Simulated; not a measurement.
# InGaP2: a sublattice displacement scan, part 2 of 2

This session takes InGaP2 and sets out to map the energy as every P atom is pushed off its site.

DFT LDA, scalar-relativistic, plane waves, PAW. Earlier steps stand in the parts before.

## (11) Point x = 0.150 Å

input.yaml

```yaml
crystal:
  lattice:
    - [2.0273717651, 1.1705036343, 6.6343427726]
    - [-2.0273717651, 1.1705036343, 6.6343427726]
    - [0.0, -2.3410072687, 6.6343427726]
  atoms:
    - { symbol: In, position: [0.500247, 0.500247, 0.500247] }
    - { symbol: Ga, position: [0.000219, 0.000219, 0.000219] }
    - { symbol: P, position: [0.1120384584, 0.1120384584, 0.1120384584] }
    - { symbol: P, position: [0.6224214584, 0.6224214584, 0.6224214584] }
basis:
  ecutwfc: 300.0
kpoints:
  mp_grid: { grid: [6, 6, 6] }
hamiltonian:
  xc: lda
scf:
  occupations: { method: gaussian, width: 0.03 }
output:
  forces: true
  stress: true
  eigenvalues: true
```

The run is started by

```console
> dft run input.yaml --threads 1 --pin off --max-ram 1536MiB --backend cpu --events-out ev --progress --plain --runs-dir out
```

The program printed, cut to the lines that bear on the results:

```text
Warning: basis.ecutwfc = 300 eV is below the records' recommended 420 eV, and the density's cutoff is lower with it unless basis.ecutrho_ratio is high enough to keep the records' density cutoff: compare with a run at a higher cutoff
Warning: RAYON_NUM_THREADS=1 ignored (pool sized by the plan → 1); use --threads N
[...]
Pseudopotentials: kind: paw
Pseudopotential: In, paw, valence charge 13, recommended cutoff 420 eV (normal), In.paw
Pseudopotential: Ga, paw, valence charge 13, recommended cutoff 420 eV (normal), Ga.paw
Pseudopotential: P, paw, valence charge 5, recommended cutoff 420 eV (normal), P.paw
Functional definition: SPW92
[...]
Crystal: 4 atoms, lattice volume = 94.462 Å³
Basis set: ecut = 300 eV, 1105 PW (Γ), FFT grids on a1−a3, a2−a3, a3
Bands: 22, of which v1, the nominal top of the filled ones, is band 18 counted from 1 (17 counted from 0)
Symmetry: 6 space group operations
Space group: R3m (ITA 160), of the structure as read, at distance tolerance 4.6e-5 Å
k-points: 32 of 216 (time reversal used)
[...]
SCF iter   1: F=—  HF=-10616.608328 eV  |F-HF|=—  |Δ(HF+E_count)|=         —  Δρ=8.03e-3  dr2=5.79e-2  ethr=1.77e-3  ⟨swp⟩=6.7  Hψ=3635  notcnv=0
[...]
SCF iter   7: F=-10616.574991 eV  HF=-10616.574991 eV  |F-HF|=1.36e-8  |Δ(HF+E_count)|=   4.84e-7  Δρ=7.28e-6  dr2=5.79e-8  ethr=2.78e-10  ⟨swp⟩=4.7  Hψ=3350  notcnv=0
[...]
SCF converged after 7 iterations
Free energy (F): -10616.574991 eV
[...]
E sigma→0 (E₀):  -10616.574991 eV
Fermi energy:    6.697194 eV
[...]
--- Forces (eV/Å), atoms counted from 1 ---
  atom   1  In    -0.00000000     0.00000000    -1.43101878
  atom   2  Ga     0.00000000     0.00000000    -1.59593564
  atom   3  P      0.00000000    -0.00000000     1.67542234
  atom   4  P      0.00000000    -0.00000000     1.35152556
[...]
--- Stress (GPa, compression-positive) ---
       -5.936019       0.000000       0.000000
        0.000000      -5.936019      -0.000000
        0.000000      -0.000000       0.853365
  P = ⅓ Tr σ = -3.6729 GPa (-36.729 kbar)
--- Band table (eV; the first three rows and the last of 32) ---
[... band rows left out ...]
[...]
```

Run time: 8.2 s. Hardware: 1 thread of Arm Neoverse N1, shared host; peak memory 0.41 GiB.

## (12) x = -0.075 Å

Changes to input.yaml since step 11:

```diff
@@ -8,4 +8,4 @@
     - { symbol: Ga, position: [0.000219, 0.000219, 0.000219] }
-    - { symbol: P, position: [0.1120384584, 0.1120384584, 0.1120384584] }
-    - { symbol: P, position: [0.6224214584, 0.6224214584, 0.6224214584] }
+    - { symbol: P, position: [0.1233432708, 0.1233432708, 0.1233432708] }
+    - { symbol: P, position: [0.6337262708, 0.6337262708, 0.6337262708] }
 basis:
```

The run is started by

```console
> dft run input.yaml --threads 1 --pin off --max-ram 1536MiB --backend cpu --events-out ev --progress --plain --runs-dir out
```

The program printed, cut to the lines that bear on the results:

```text
[...]
SCF converged after 7 iterations
Free energy (F): -10616.735520 eV
[...]
E sigma→0 (E₀):  -10616.735520 eV
Fermi energy:    6.550115 eV
[...]
--- Forces (eV/Å), atoms counted from 1 ---
  atom   1  In     0.00000000    -0.00000000     0.51494591
  atom   2  Ga     0.00000000    -0.00000000     0.58055303
  atom   3  P      0.00000000     0.00000000    -0.54572456
  atom   4  P     -0.00000000     0.00000000    -0.54979874
[...]
--- Stress (GPa, compression-positive) ---
       -3.435081       0.000000      -0.000000
        0.000000      -3.435081       0.000000
        0.000000       0.000000      -5.847148
  P = ⅓ Tr σ = -4.2391 GPa (-42.391 kbar)
--- Band table (eV; the first three rows and the last of 32) ---
  k-point 0: bands = ["-8.5999", "-8.5599", "-8.5599", "-8.4991", "-8.4991", "-7.8261", "-7.7927", "-7.7927", "-7.6326", "-7.6326", "-5.4285", "-3.6963", "0.4840", "5.1854", "5.1854", "6.3092", "6.3092", "6.3571", "6.7431", "7.7353", "10.0651", "10.1383"]
[...]
```

Run time: 8.3 s. Hardware: 1 thread of Arm Neoverse N1, shared host; peak memory 0.41 GiB.

## (13) x = 0.263 Å

Changes to input.yaml since step 12:

```diff
@@ -8,4 +8,4 @@
     - { symbol: Ga, position: [0.000219, 0.000219, 0.000219] }
-    - { symbol: P, position: [0.1233432708, 0.1233432708, 0.1233432708] }
-    - { symbol: P, position: [0.6337262708, 0.6337262708, 0.6337262708] }
+    - { symbol: P, position: [0.1063860523, 0.1063860523, 0.1063860523] }
+    - { symbol: P, position: [0.6167690523, 0.6167690523, 0.6167690523] }
 basis:
```

The run is started by

```console
> dft run input.yaml --threads 1 --pin off --max-ram 1536MiB --backend cpu --events-out ev --progress --plain --runs-dir out
```

The program printed, cut to the lines that bear on the results:

```text
[...]
SCF converged after 7 iterations
Free energy (F): -10616.052925 eV
[...]
E sigma→0 (E₀):  -10616.052925 eV
Fermi energy:    6.768985 eV
[...]
--- Forces (eV/Å), atoms counted from 1 ---
  atom   1  In     0.00000000     0.00000000    -2.96937868
  atom   2  Ga    -0.00000000     0.00000000    -3.47273735
  atom   3  P      0.00000000    -0.00000000     3.54608448
  atom   4  P      0.00000000    -0.00000000     2.89602681
[...]
--- Stress (GPa, compression-positive) ---
       -6.804121       0.000000       0.000000
        0.000000      -6.804121      -0.000000
        0.000000      -0.000000       8.238351
  P = ⅓ Tr σ = -1.7900 GPa (-17.900 kbar)
--- Band table (eV; the first three rows and the last of 32) ---
  k-point 0: bands = ["-8.7954", "-8.6029", "-8.6029", "-8.5675", "-8.5675", "-8.1865", "-7.9129", "-7.9129", "-7.8364", "-7.8364", "-5.4260", "-3.3852", "-0.6315", "5.2858", "5.2858", "5.4368", "6.6597", "6.6597", "6.8755", "8.2110", "9.9477", "9.9477"]
[...]
```

It took 7.9 s on 1 thread of Arm Neoverse N1, shared host; peak memory 0.41 GiB.

## (14) All points together

All points in order; energies are free energies above the reference cell:

```csv
x (Å),ΔE (meV/cell),force on the moved atoms (eV/Å),pressure (GPa),gap on the mesh (eV)
-0.300,513.7,2.743,-2.8,0.25
-0.225,319.3,2.409,-3.3,0.38
-0.150,157.5,1.869,-3.9,0.33
-0.075,44.8,1.095,-4.2,0.39
0.000,0.0,0.049,-4.4,0.37
0.075,45.1,-1.308,-4.2,0.33
0.150,205.3,-3.027,-3.7,0.28
0.225,509.9,-5.176,-2.6,0.24
0.263,727.3,-6.442,-1.8,0.22
0.300,994.9,-7.855,-0.8,0.20
```

## (15) Outcome

The summary covers parts 1 to 2.

```
                             quantity                                       value
force constant along x, over ±0.075 Å  16.03 eV/Å² for the 2 moved atoms together
```

**Reading.** The settings of these runs were drawn from a wide range and may not be converged. Near the site the force constant is 16.03 eV/Å² for the 2 atoms together, 8.01 on average. No sampled point lies below the undisturbed cell. The well is lopsided: x = 0.300 Å costs 995 meV against 514 meV on the other side, and the dearer side brings atoms closer together. The gap on the mesh stays between 0.20 and 0.39 eV. 
